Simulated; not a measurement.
# Mo2Br: one candidate of a structure search

Aim: relax a trial structure of Mo2Br and see where it ends.

Computed with an electronic-structure code (DFT PBE, scalar-relativistic, plane waves, PAW, unless a step's input says otherwise).

### 1 The structure to begin with

It takes space group Fd-3m (No. 227, cubic). The conventional cell has a = 8.061 Å, b = 8.061 Å, c = 8.061 Å, α = 90.00°, β = 90.00°, γ = 90.00°. Mo (site symmetry -3m) has 6 Mo at 2.85 Å and 6 Br at 3.34 Å in its first shell of neighbours. Around Br (site symmetry -43m) lie 12 Mo at 3.34 Å.

As a file:

```
CELL_PARAMETERS angstrom
0.00000 4.03034 4.03034
4.03034 0.00000 4.03034
4.03034 4.03034 0.00000
ATOMIC_POSITIONS crystal
Mo 0.62500 0.62500 0.12500
Mo 0.62500 0.12500 0.62500
Mo 0.62500 0.62500 0.62500
Mo 0.12500 0.62500 0.62500
Br 0.25000 0.25000 0.25000
Br 0.00000 0.00000 0.00000
```

A structure generator made this guess: species swapped into a database cell of CeFe2 (Fd-3m, No. 227), with Br on the Ce sites and Mo on the Fe sites. Lengths come from tabulated atomic sizes and are only a guess.

### 2 A first look at the guess

input.yaml

```yaml
crystal:
  lattice:
    - [0.0, 4.03033654, 4.03033654]
    - [4.03033654, 0.0, 4.03033654]
    - [4.03033654, 4.03033654, 0.0]
  atoms:
    - { symbol: Mo, position: [0.625, 0.625, 0.125], spin: 1.0 }
    - { symbol: Mo, position: [0.625, 0.125, 0.625], spin: 1.0 }
    - { symbol: Mo, position: [0.625, 0.625, 0.625], spin: 1.0 }
    - { symbol: Mo, position: [0.125, 0.625, 0.625], spin: 1.0 }
    - { symbol: Br, position: [0.25, 0.25, 0.25] }
    - { symbol: Br, position: [0.0, 0.0, 0.0] }
basis:
  ecutwfc: 420
kpoints:
  mp_grid: { grid: [4, 4, 4] }
hamiltonian:
  xc: pbe
scf:
  occupations: { method: gaussian, width: 0.1 }
  lower_state_search: "off"
output:
  forces: true
  stress: true
  eigenvalues: true
  populations: true
magnetization:
  spin_polarized: true
```

Command:

```
> dft run input.yaml --threads 1 --pin off --max-ram 2560MiB --backend cpu --events-out ev --progress --plain --runs-dir out
```

Standard output (excerpt; [...] marks lines left out):

```text
Warning: RAYON_NUM_THREADS=1 ignored (pool sized by the plan → 1); use --threads N
[...]
Pseudopotentials: kind: paw
Pseudopotential: Mo, paw, valence charge 14, recommended cutoff 420 eV (normal), Mo.paw
Pseudopotential: Br, paw, valence charge 7, recommended cutoff 420 eV (normal), Br.paw
Functional definition: PBE
[...]
Crystal: 6 atoms, lattice volume = 130.934 Å³
Basis set: ecut = 420 eV, 2637 PW (Γ), exchange–correlation on 80×80×80 points (8 copies of the dense FFT grid, shifted against one another)
Bands: 45, of which v1, the nominal top of the filled ones, is band 35 counted from 1 (34 counted from 0)
Symmetry: 48 space group operations
Space group: Fd-3m (ITA 227), of the structure as read, at distance tolerance 5.1e-5 Å
Magnetic group: BNS 227.128 (UNI 1630), of the structure as read, at distance tolerance 5.1e-5 Å
k-points: 8 of 64
[...]
Starting moments: Σ|m| = 4 μB on 4 of 6 sites
[...]
SCF iter   1: F=—  HF=-25384.693352 eV  |F-HF|=—  |Δ(HF+E_count)|=         —  Δρ=4.37e-2 (↑4.32e-2 ↓4.37e-2)  dr2=1.39e1  dr2_m=9.28e-1  M=1.642 μB ∫|m|=1.643 μB  β_m=0.30  ethr=3.10e-3  ⟨swp⟩=6.5  Hψ=2556  notcnv=0
[...]
spin=Collinear: Kerker preconditioning applied to the charge; magnetization (m = ρ↑ − ρ↓) channel mixes plain (no charge-response kernel on spin).
[...]
spin-set hold released at iteration 7 (site moments contracting): the magnetisation degrees of freedom join the quasi-Newton model from the next iteration; the mixer history was flushed
[...]
WARN: the starting moments were not kept: the SCF closed with an absolute magnetisation of 1.7e-4 μB, where they sum to 4 μB in size (4 sites). That is at most 0.1 of that sum. Measured as dr2_m measures the in/out step, that magnetisation stands 1.6e-9 eV from none, at or under the [...]
SCF converged after 21 iterations
Magnetization: 0.0002 μB (35.0001 up, 34.9999 down)
Absolute magnetization: 0.0002 μB (∫|ρ↑−ρ↓|, with the PAW one-centre terms)
Spin contamination: 0.0000 ħ² per cell (⟨S²⟩ above its minimum at these occupations)
Per-site moments (μB) at R_I (Å): [(3.0103473170161347e-5, 1.175574797882895), (3.010347317011266e-5, 1.175574797882895), (3.0103473170161916e-5, 1.175574797882895), (3.0103473170222066e-5, 1.175574797882895), (1.0074608877975842e-5, 1.3784836397102938), (1.007460887808903e-5, 1.3784836397102938)]
Free energy (F): -25381.975418 eV
[...]
E sigma→0 (E₀):  -25381.942624 eV
Entropy (-TS):   -0.065587 eV (-10.931 meV/atom)
Fermi energy:    12.367432 eV
[...]
--- Forces (eV/Å), atoms counted from 1 ---
  atom   1  Mo     0.00000000    -0.00000000     0.00000000
  atom   2  Mo     0.00000000    -0.00000000     0.00000000
  atom   3  Mo     0.00000000    -0.00000000     0.00000000
  atom   4  Mo     0.00000000    -0.00000000     0.00000000
  atom   5  Br    -0.00000000     0.00000000    -0.00000000
  atom   6  Br    -0.00000000     0.00000000    -0.00000000
[...]
--- Stress (GPa, compression-positive) ---
      -14.355800      -0.000000       0.000000
       -0.000000     -14.355800       0.000000
        0.000000       0.000000     -14.355800
  P = ⅓ Tr σ = -14.3558 GPa (-143.558 kbar)
--- Band table (eV; the first three rows and the last of 16) ---
[...]
--- Löwdin populations: 6 sites ---
  site symbol       q [e]    m [muB]
     0     Mo     13.8907     0.0000
     1     Mo     13.8907     0.0000
     2     Mo     13.8907     0.0000
     3     Mo     13.8907     0.0000
     4     Br      7.0487     0.0000
     5     Br      7.0487     0.0000
  spilling = 0.004856 (of n_electrons = 70.000000)
```

It took 29 s on 1 thread of Intel Xeon at 2.50GHz (Skylake/Cascade Lake), shared host; peak memory 0.45 GiB.

Per atom:

| atom | Löwdin electrons |
| --- | --- |
| Mo1 | 13.89 |
| Mo2 | 13.89 |
| Mo3 | 13.89 |
| Mo4 | 13.89 |
| Br5 | 7.05 |
| Br6 | 7.05 |

The Löwdin counts miss 0.34 of the 70 electrons, which the atomic orbitals do not span, so they are no charges.

From the probe: pressure -14.4 GPa, largest force 0.00 eV/Å, gap on this mesh none (metal). A guess like this is first relaxed loosely on the coarse mesh.

### 3 A loose first relaxation

Edit input.yaml of step 2 so:

```diff
@@ -28 +28,6 @@
   spin_polarized: true
+relax:
+  adjacent_minimum: "off"
+  f_tol: 0.04
+  max_steps: 70
+  cell: { stress_tol: 0.4 }
```

Command:

```
> dft run input.yaml --threads 1 --pin off --max-ram 2560MiB --backend cpu --events-out ev --progress --plain --runs-dir out
```

Standard output:

```text
Warning: RAYON_NUM_THREADS=1 ignored (pool sized by the plan → 1); use --threads N
Engine: dft, x86_64-unknown-linux-gnu
[... 4 set-up lines as earlier in the session ...]
  parameter kappa = 0.804
  parameter beta = 0.06672455060314922
  exchange = pbe_x(kappa = kappa, mu = beta*pi^2/3)
  correlation = pbe_c(beta = beta)
Crystal: 6 atoms, lattice volume = 130.934 Å³
Basis set: ecut = 420 eV, 2637 PW (Γ), exchange–correlation on 80×80×80 points (8 copies of the dense FFT grid, shifted against one another)
Bands: 45, of which v1, the nominal top of the filled ones, is band 35 counted from 1 (34 counted from 0)
[... 2 set-up lines as earlier in the session ...]
Magnetic group: BNS 227.128 (UNI 1630), of the structure as read, at distance tolerance 5.1e-5 Å
k-points: 8 of 64
Non-local potential: Mo, projectors of the file, l = 0: 3, l = 1: 2, l = 2: 2, l = 3: 1
Non-local potential: Br, projectors of the file, l = 0: 2, l = 1: 2, l = 2: 2
PAW form: soft (Blöchl's): semilocal exchange-correlation on the pseudo side does not see the compensation charge
PAW one-centre angular grid: Mo, 590 points (default); XC on 64 Gauss nodes
PAW one-centre angular grid: Br, 110 points (default); XC on 64 Gauss nodes
Initial density: superposition of atomic densities (chi_scale 0.1, normalization cell, long waves kept (reshape's long-wave potential 0.01 eV rms))
Starting moments: Σ|m| = 4 μB on 4 of 6 sites
Initial wavefunctions: pseudopotential atomic-orbital guess
Functional: x = pbe(κ = 0.804, μ = 0.2195149727645171), c = pbe(β = 0.06672455060314922)
SCF iter   1: F=—  HF=-25384.693352 eV  |F-HF|=—  |Δ(HF+E_count)|=         —  Δρ=4.37e-2 (↑4.32e-2 ↓4.37e-2)  dr2=1.39e1  dr2_m=9.28e-1  M=1.642 μB ∫|m|=1.643 μB  β_m=0.30  ethr=3.10e-3  ⟨swp⟩=6.5  Hψ=2556  notcnv=0
preconditioner: auto → Kerker (q_TF=auto, 2.458 Å⁻¹)  [metal: Δε(μ)=0.013 eV  Ē_g=4.950 eV  σ=0.100 eV  W_gap=0.07  n_scr=26 (ndim 8)  ℏωp=20.0 eV  f_vac=0.000  D(μ)=9.50/eV (n_scr^D=112)]
spin=Collinear: Kerker preconditioning applied to the charge; magnetization (m = ρ↑ − ρ↓) channel mixes plain (no charge-response kernel on spin).
SCF iter   2: F=—  HF=-25383.320233 eV  |F-HF|=—  |Δ(HF+E_count)|=    1.37e0  Δρ=3.26e-2 (↑3.26e-2 ↓3.07e-2)  dr2=6.53e0  dr2_m=5.18e-1  M=1.534 μB ∫|m|=1.536 μB  β_m=0.30  ethr=3.10e-3  ⟨swp⟩=1.9  Hψ=963  notcnv=0  defer=24
SCF iter   3: F=—  HF=-25381.986419 eV  |F-HF|=—  |Δ(HF+E_count)|=    1.33e0  Δρ=1.64e-2 (↑1.64e-2 ↓1.30e-2)  dr2=3.10e-1  dr2_m=1.83e-1  M=2.110 μB ∫|m|=2.111 μB  β_m=0.30  ethr=3.10e-3  ⟨swp⟩=2.4  Hψ=1216  notcnv=0  defer=25
SCF iter   4: F=—  HF=-25381.951762 eV  |F-HF|=—  |Δ(HF+E_count)|=   3.47e-2  Δρ=1.08e-2 (↑1.08e-2 ↓9.55e-3)  dr2=1.07e-1  dr2_m=9.88e-2  M=2.078 μB ∫|m|=2.079 μB  β_m=0.30  ethr=4.43e-4  ⟨swp⟩=2.0  Hψ=933  notcnv=0  defer=36
SCF iter   5: F=—  HF=-25381.945240 eV  |F-HF|=—  |Δ(HF+E_count)|=   6.52e-3  Δρ=7.67e-3 (↑6.30e-3 ↓7.67e-3)  dr2=1.61e-2  dr2_m=5.53e-2  M=2.027 μB ∫|m|=2.028 μB  β_m=0.30  ethr=1.53e-4  ⟨swp⟩=2.0  Hψ=1068  notcnv=0  defer=36
SCF iter   6: F=—  HF=-25381.951620 eV  |F-HF|=—  |Δ(HF+E_count)|=   6.38e-3  Δρ=5.33e-3 (↑5.33e-3 ↓5.26e-3)  dr2=2.18e-3  dr2_m=3.31e-2  M=1.964 μB ∫|m|=1.965 μB  β_m=0.30  ethr=2.30e-5  ⟨swp⟩=2.8  Hψ=1186  notcnv=0  defer=36
SCF iter   7: F=—  HF=-25381.957197 eV  |F-HF|=—  |Δ(HF+E_count)|=   5.58e-3  Δρ=4.20e-3 (↑4.20e-3 ↓3.87e-3)  dr2=6.46e-4  dr2_m=1.93e-2  M=1.924 μB ∫|m|=1.924 μB  β_m=0.30  ethr=3.11e-6  ⟨swp⟩=1.6  Hψ=815  notcnv=0  defer=36
Mixer restart at iter 7: flushing history
spin-set hold released at iteration 7 (site moments contracting): the magnetisation degrees of freedom join the quasi-Newton model from the next iteration; the mixer history was flushed
SCF iter   8: F=—  HF=-25381.960630 eV  |F-HF|=—  |Δ(HF+E_count)|=   3.43e-3  Δρ=3.23e-3 (↑3.23e-3 ↓3.03e-3)  dr2=4.17e-4  dr2_m=1.16e-2  M=1.883 μB ∫|m|=1.884 μB  β_m=0.65  ethr=9.22e-7  ⟨swp⟩=2.6  Hψ=1093  notcnv=0  defer=36
SCF iter   9: F=—  HF=-25381.966621 eV  |F-HF|=—  |Δ(HF+E_count)|=   5.99e-3  Δρ=7.03e-4 (↑7.03e-4 ↓6.69e-4)  dr2=5.70e-5  dr2_m=5.56e-4  M=1.679 μB ∫|m|=1.680 μB  β_m=0.82  ethr=5.95e-7  ⟨swp⟩=2.0  Hψ=1252  notcnv=0  defer=36
SCF iter  10: F=—  HF=-25381.967845 eV  |F-HF|=—  |Δ(HF+E_count)|=   1.22e-3  Δρ=6.46e-4 (↑6.46e-4 ↓5.82e-4)  dr2=4.90e-5  dr2_m=4.46e-4  M=1.542 μB ∫|m|=1.542 μB  β_m=0.77  ethr=8.14e-8  ⟨swp⟩=2.0  Hψ=1297  notcnv=0  defer=44
SCF iter  11: F=—  HF=-25381.970476 eV  |F-HF|=—  |Δ(HF+E_count)|=   2.63e-3  Δρ=5.50e-4 (↑5.50e-4 ↓4.94e-4)  dr2=2.00e-5  dr2_m=3.22e-4  M=1.182 μB ∫|m|=1.182 μB  β_m=0.24  ethr=7.00e-8  ⟨swp⟩=3.7  Hψ=1666  notcnv=0  defer=44
SCF iter  12: F=—  HF=-25381.971583 eV  |F-HF|=—  |Δ(HF+E_count)|=   1.11e-3  Δρ=5.03e-4 (↑5.03e-4 ↓4.23e-4)  dr2=3.06e-5  dr2_m=2.51e-4  M=1.006 μB ∫|m|=1.007 μB  β_m=0.98  ethr=2.85e-8  ⟨swp⟩=3.2  Hψ=1413  notcnv=0  defer=44
SCF iter  13: F=—  HF=-25381.974427 eV  |F-HF|=—  |Δ(HF+E_count)|=   2.84e-3  Δρ=3.13e-4 (↑2.92e-4 ↓3.13e-4)  dr2=4.55e-5  dr2_m=9.53e-5  M=0.469 μB ∫|m|=0.469 μB  β_m=0.99  ethr=2.85e-8  ⟨swp⟩=3.5  Hψ=1857  notcnv=0  defer=44
SCF iter  14: F=—  HF=-25381.975321 eV  |F-HF|=—  |Δ(HF+E_count)|=   8.94e-4  Δρ=3.40e-4 (↑3.40e-4 ↓2.89e-4)  dr2=2.77e-4  dr2_m=7.07e-5  M=-0.003 μB ∫|m|=0.023 μB  β_m=0.99  ethr=2.85e-8  ⟨swp⟩=3.4  Hψ=1796  notcnv=0  defer=44
SCF iter  15: F=—  HF=-25381.974612 eV  |F-HF|=—  |Δ(HF+E_count)|=   7.09e-4  Δρ=5.31e-4 (↑5.31e-4 ↓3.23e-4)  dr2=3.79e-4  dr2_m=1.57e-4  M=0.442 μB ∫|m|=0.442 μB  β_m=0.74  ethr=2.85e-8  ⟨swp⟩=3.3  Hψ=1826  notcnv=0  defer=41
SCF iter  16: F=—  HF=-25381.975410 eV  |F-HF|=—  |Δ(HF+E_count)|=   7.98e-4  Δρ=6.07e-5 (↑5.87e-5 ↓6.07e-5)  dr2=4.52e-6  dr2_m=3.39e-6  M=0.003 μB ∫|m|=0.006 μB  β_m=0.87  ethr=2.85e-8  ⟨swp⟩=3.2  Hψ=1793  notcnv=0  defer=41
SCF iter  17: F=—  HF=-25381.975413 eV  |F-HF|=—  |Δ(HF+E_count)|=   2.51e-6  Δρ=5.74e-5 (↑5.74e-5 ↓3.43e-5)  dr2=6.78e-6  dr2_m=1.45e-6  M=0.035 μB ∫|m|=0.035 μB  β_m=0.87  ethr=6.46e-9  ⟨swp⟩=2.4  Hψ=1282  notcnv=0  defer=41
iter 18 did not close the SCF: its close was put off for a magnetic moment that had not settled (scf_convergence_deferred on its scf_iter line)
SCF iter  18: F=-25381.975417 eV  HF=-25381.975417 eV  |F-HF|=1.81e-8  |Δ(HF+E_count)|=   4.49e-6  Δρ=1.16e-5 (↑1.16e-5 ↓6.49e-6)  dr2=6.97e-8  dr2_m=8.97e-8  M=0.008 μB ∫|m|=0.008 μB  β_m=0.84  ethr=1.43e-10  ⟨swp⟩=9.6  Hψ=3579  notcnv=0
SCF iter  19: F=—  HF=-25381.975417 eV  |F-HF|=—  |Δ(HF+E_count)|=   1.99e-7  Δρ=1.36e-5 (↑1.36e-5 ↓9.85e-6)  dr2=5.40e-7  dr2_m=6.80e-8  M=-0.007 μB ∫|m|=0.007 μB  β_m=0.92  ethr=9.95e-11  ⟨swp⟩=3.6  Hψ=1807  notcnv=0  recentre
iter 20 did not close the SCF: its close was put off for a magnetic moment that had not settled (scf_convergence_deferred on its scf_iter line)
SCF iter  20: F=-25381.975418 eV  HF=-25381.975418 eV  |F-HF|=3.71e-10  |Δ(HF+E_count)|=   1.58e-7  Δρ=1.39e-6 (↑1.39e-6 ↓8.04e-7)  dr2=1.63e-9  dr2_m=1.04e-9  M=0.001 μB ∫|m|=0.001 μB  β_m=0.96  ethr=9.95e-11  ⟨swp⟩=2.9  Hψ=2679  notcnv=0
SCF iter  21: F=-25381.975418 eV  HF=-25381.975418 eV  |F-HF|=0.00e0  |Δ(HF+E_count)|=   2.38e-9  Δρ=3.47e-7 (↑3.47e-7 ↓1.77e-7)  dr2=1.32e-10  dr2_m=6.76e-11  M=0.000 μB ∫|m|=0.000 μB  ethr=2.33e-12  ⟨swp⟩=1.0  Hψ=2035  notcnv=0
WARN: the starting moments were not kept: the SCF closed with an absolute magnetisation of 1.7e-4 μB, where they sum to 4 μB in size (4 sites). That is at most 0.1 of that sum. Measured as dr2_m measures the in/out step, that magnetisation stands 1.6e-9 eV from none, at or under the dr2_threshold of 1.0e-7 eV: it is no larger than a step whose dr2_m would equal this threshold. The system may hold no moment; this SCF shows only that its start led to no more than that. To try another start: raise the starting moments (crystal.atoms[].spin, magnetization.per_species, magnetization.initial_magnetization, or on a non-collinear deck that types none of these the spinor_matrix: blocks that start its atoms; where the total moment is fixed, keep their sum and leave initial_magnetization as it is; typed ones take the place of any that the run laid by itself, positive ones on a crystal's lanthanoids without a Hubbard term where scf.initial_density.shell_occupations: [] is typed) or, if the notice of its spin-set hold's release reads "site moments contracting" or "site moments show no strong build", lengthen the hold (scf.mixing.spin_hold: { on: { confirm: 4 } }). Each may lead to a state that holds a moment. A second SCF, from the converged charge density, with the starting moments and any scf.initial_density.shell_occupations laid on it anew, would have followed, and was not run: the deck does not ask for one (magnetization.retry_lost_moments is false, the default). To let it run, set magnetization.retry_lost_moments: true and run the deck again, where that key's refused combinations let it; where memory then withholds it, that run's warning says so.
SCF 1 converged in 21 iterations: F = -25381.975418 eV  dr2 = 1.32e-10
relax step   1: F+E_penalty+E_count = -25381.97541753 eV  Δ(F+E_penalty+E_count) = +0.000e0 eV  max|allowed force component| = 1.419e-16 eV/Å  Δτ_max = 0.0000 Å  P = -14.356 GPa  Ω = 130.934 Å³  (21 SCF iters, dr2 threshold 1.00e-7 eV, accepted)
[... 21 lines left out ...]
relax step   2: F+E_penalty+E_count = -25383.02789083 eV  Δ(F+E_penalty+E_count) = -1.052e0 eV  max|allowed force component| = 2.174e-16 eV/Å  Δτ_max = 0.0000 Å  P = -2.263 GPa  Ω = 112.704 Å³  energy of the carried Pulay correction = +2.836e-3 eV  (9 SCF iters, dr2 threshold 6.00e-7 eV, accepted)
[... 17 lines left out ...]
relax step   3: F+E_penalty+E_count = -25383.04163604 eV  Δ(F+E_penalty+E_count) = -1.375e-2 eV  max|allowed force component| = 2.220e-16 eV/Å  Δτ_max = 0.0000 Å  P = +0.850 GPa  Ω = 109.846 Å³  energy of the carried Pulay correction = +3.320e-3 eV  (8 SCF iters, dr2 threshold 6.00e-7 eV, accepted)
[... 13 lines left out ...]
relax step   4: F+E_penalty+E_count = -25383.04346157 eV  Δ(F+E_penalty+E_count) = -1.826e-3 eV  max|allowed force component| = 2.529e-16 eV/Å  Δτ_max = 0.0000 Å  P = -0.005 GPa  Ω = 110.591 Å³  energy of the carried Pulay correction = +3.192e-3 eV  (6 SCF iters, dr2 threshold 6.00e-7 eV, accepted)
[... 10 lines left out ...]
relax step   5: F+E_penalty+E_count = -25383.04018646 eV  Δ(F+E_penalty+E_count) = +3.275e-3 eV  max|allowed force component| = 2.375e-16 eV/Å  Δτ_max = 0.0000 Å  P = -0.008 GPa  Ω = 110.591 Å³  stress off target by 7.75e-3 GPa  SCF on the basis re-selected at this cell (its energy is not comparable with the rows above)  (4 SCF iters)
basis re-selected at this cell: Δ(F+E_penalty+E_count) = +3.275e-3 eV, ΔP = -0.002 GPa vs the last step (what re-selecting the basis moved, of the pressure what is left beyond the Pulay correction that the steps carried, after the strain that the cell walked since its last selection, with what the two solves' SCF thresholds leave and, on support functions, any second-order correction that the steps lacked; it is no measure of the basis error at this ecutwfc). This SCF's stress stands 7.75e-3 GPa from its target on what of the cell is left free (relax.cell.stress_tol is 4.00e-1 GPa) and its largest allowed force component is 2.37e-16 eV/Å (relax.f_tol is 4.00e-2 eV/Å): within both
SCF converged after 4 iterations
Magnetization: -0.0000 μB (35.0000 up, 35.0000 down)
Absolute magnetization: 0.0000 μB (∫|ρ↑−ρ↓|, with the PAW one-centre terms)
Spin contamination: 0.0000 ħ² per cell (⟨S²⟩ above its minimum at these occupations)
Per-site moments (μB) at R_I (Å): [(-1.228548482283065e-6, 1.1112348361789972), (-1.2285484821756777e-6, 1.1112348361789972), (-1.2285484822587418e-6, 1.1112348361789972), (-1.2285484822147244e-6, 1.1112348361789972), (-2.4955813296673116e-8, 1.3030383471196936), (-2.495581321123978e-8, 1.3030383471196936)]
Free energy (F): -25383.040186 eV
Harris-Foulkes:  -25383.040186 eV  (|F-HF|=3.71e-10)
Internal energy: -25383.015620 eV  (E = F + TS)
E sigma→0 (E₀):  -25383.027903 eV
Entropy (-TS):   -0.024567 eV (-4.094 meV/atom)
Fermi energy:    15.550575 eV
--- Per-component energies (eV) ---
  E_band       = -415.847950
  E_kinetic    = 2032.617408
  E_local      = -4855.769207  (includes V_loc(G=0)·N_el)
  E_nonlocal   = 722.977660
  E_hartree    = 1702.217975
  E_xc         = -1256.504363
  E_vxc        = -1115.416007  (∫ρ·V_xc dr)
  E_paw        = -17303.061382  (= ΣΔE_a)
  E_vpaw       = -604.694123  (= ΣTr[D̂ρ^β])
  E_aug_tail   = 0.000232  (compensation charges beyond the density's cutoff)
  E_ewald      = -6425.493944
  E_smearing   = -0.024567  (= −TS)
  E_closure    = -0.000000  (closes the sum)
  Σ components = -25383.040186   (vs F -25383.040186, Δ=0.00e0)
--- Forces (eV/Å), atoms counted from 1 ---
  atom   1  Mo     0.00000000    -0.00000000    -0.00000000
  atom   2  Mo     0.00000000     0.00000000     0.00000000
  atom   3  Mo     0.00000000    -0.00000000     0.00000000
  atom   4  Mo     0.00000000     0.00000000     0.00000000
  atom   5  Br    -0.00000000     0.00000000     0.00000000
  atom   6  Br     0.00000000    -0.00000000    -0.00000000
  max |Σ_I F_I| component: 4.63e-17 eV/Å
--- Stress (GPa, compression-positive) ---
       -0.007750       0.000000       0.000000
       -0.000000      -0.007750       0.000000
        0.000000       0.000000      -0.007750
  P = ⅓ Tr σ = -0.0078 GPa (-0.078 kbar)
--- Band table (eV; the first three rows and the last of 16) ---
  k-point 0 ↑: bands = ["-45.4895", "-45.2266", "-45.2266", "-45.2266", "-20.5187", "-19.8715", "-19.8715", "-19.8715", "-19.6707", "-19.6707", "-19.0854", "-19.0854", "-19.0854", "-18.7977", "-18.7977", "-18.7977", "-2.0319", "-0.7025", "8.6849", "8.6849", "8.6849", "9.6689", "10.8932", "10.8932", "10.8932", "11.7142", "11.7142", "11.7142", "12.8560", "12.8560", "13.5122", "15.8383", "15.8383", "15.8383", "16.9348", "16.9348", "16.9348", "17.0800", "17.0800", "17.0800", "17.1900", "17.1900", "18.5808", "18.5808", "19.3097"]
[... 3 lines left out ...]
--- Relaxed structure (4 steps of the walk, 4 accepted, 1 SCFs on fresh bases) ---
  F+E_penalty+E_count = -25383.04018646 eV   max|allowed force component| = 2.375e-16 eV/Å   (the final SCF, on the basis selected at the relaxed cell)
  cell:  # Å, volume = 110.5912 Å³
    - [4.719190326549852e-34, 3.8097536395291693, 3.8097536395291693]
    - [3.8097536395291693, 2.452147785128964e-33, 3.8097536395291693]
    - [3.8097536395291693, 3.8097536395291693, -2.0958698244683812e-34]
  atoms:
    - { symbol: Mo, position: [0.625, 0.625, 0.125] }
    - { symbol: Mo, position: [0.625, 0.125, 0.625] }
    - { symbol: Mo, position: [0.625, 0.625, 0.625] }
    - { symbol: Mo, position: [0.125, 0.625, 0.625] }
    - { symbol: Br, position: [0.25, 0.25, 0.25] }
    - { symbol: Br, position: [3.1144013126656892e-34, -4.405645489996953e-34, -2.748955825703045e-34] }
--- Löwdin populations: 6 sites ---
  site symbol       q [e]    m [muB]
     0     Mo     13.9414    -0.0000
     1     Mo     13.9414    -0.0000
     2     Mo     13.9414    -0.0000
     3     Mo     13.9414    -0.0000
     4     Br      6.9178     0.0000
     5     Br      6.9178     0.0000
  spilling = 0.005697 (of n_electrons = 70.000000)
```

It took 80 s on 1 thread of Intel Xeon at 2.50GHz (Skylake/Cascade Lake), shared host; peak memory 0.47 GiB.

Step by step:

| step | energy from step 1 (eV/cell) | largest force component (eV/Å) | pressure (GPa) | volume (Å³) |
| --- | --- | --- | --- | --- |
| 1 | 0.0000 | 0.0000 | -14.36 | 130.93 |
| 2 | -1.0525 | 0.0000 | -2.26 | 112.70 |
| 3 | -1.0662 | 0.0000 | 0.85 | 109.85 |
| 4 | -1.0680 | 0.0000 | -0.01 | 110.59 |
| 5 | -1.0648 | 0.0000 | -0.01 | 110.59 |

Step 1 is the start. Step 5 repeats the geometry before it on a plane-wave basis chosen anew for that cell, so its energy need not be comparable with the rows above.

Lengths and angles in the start's conventional setting:

|  | before | after | change |
| --- | --- | --- | --- |
| a (Å) | 8.061 | 7.620 | -5.5 % |
| b (Å) | 8.061 | 7.620 | -5.5 % |
| c (Å) | 8.061 | 7.620 | -5.5 % |
| volume (Å³/atom) | 21.82 | 18.43 | -15.5 % |
| shortest distance (Å) | 2.850 | 2.694 | -5.5 % |
| space group (0.01 Å) | Fd-3m | Fd-3m | same |

Forces and stress were held to the start's 48 operations: a distortion of lower symmetry was not tested.

By site:

| atom | Löwdin electrons |
| --- | --- |
| Mo1 | 13.94 |
| Mo2 | 13.94 |
| Mo3 | 13.94 |
| Mo4 | 13.94 |
| Br5 | 6.92 |
| Br6 | 6.92 |

The Löwdin counts miss 0.40 of the 70 electrons, which the atomic orbitals do not span, so they are no charges.

(Continued in part 2 of 2.)
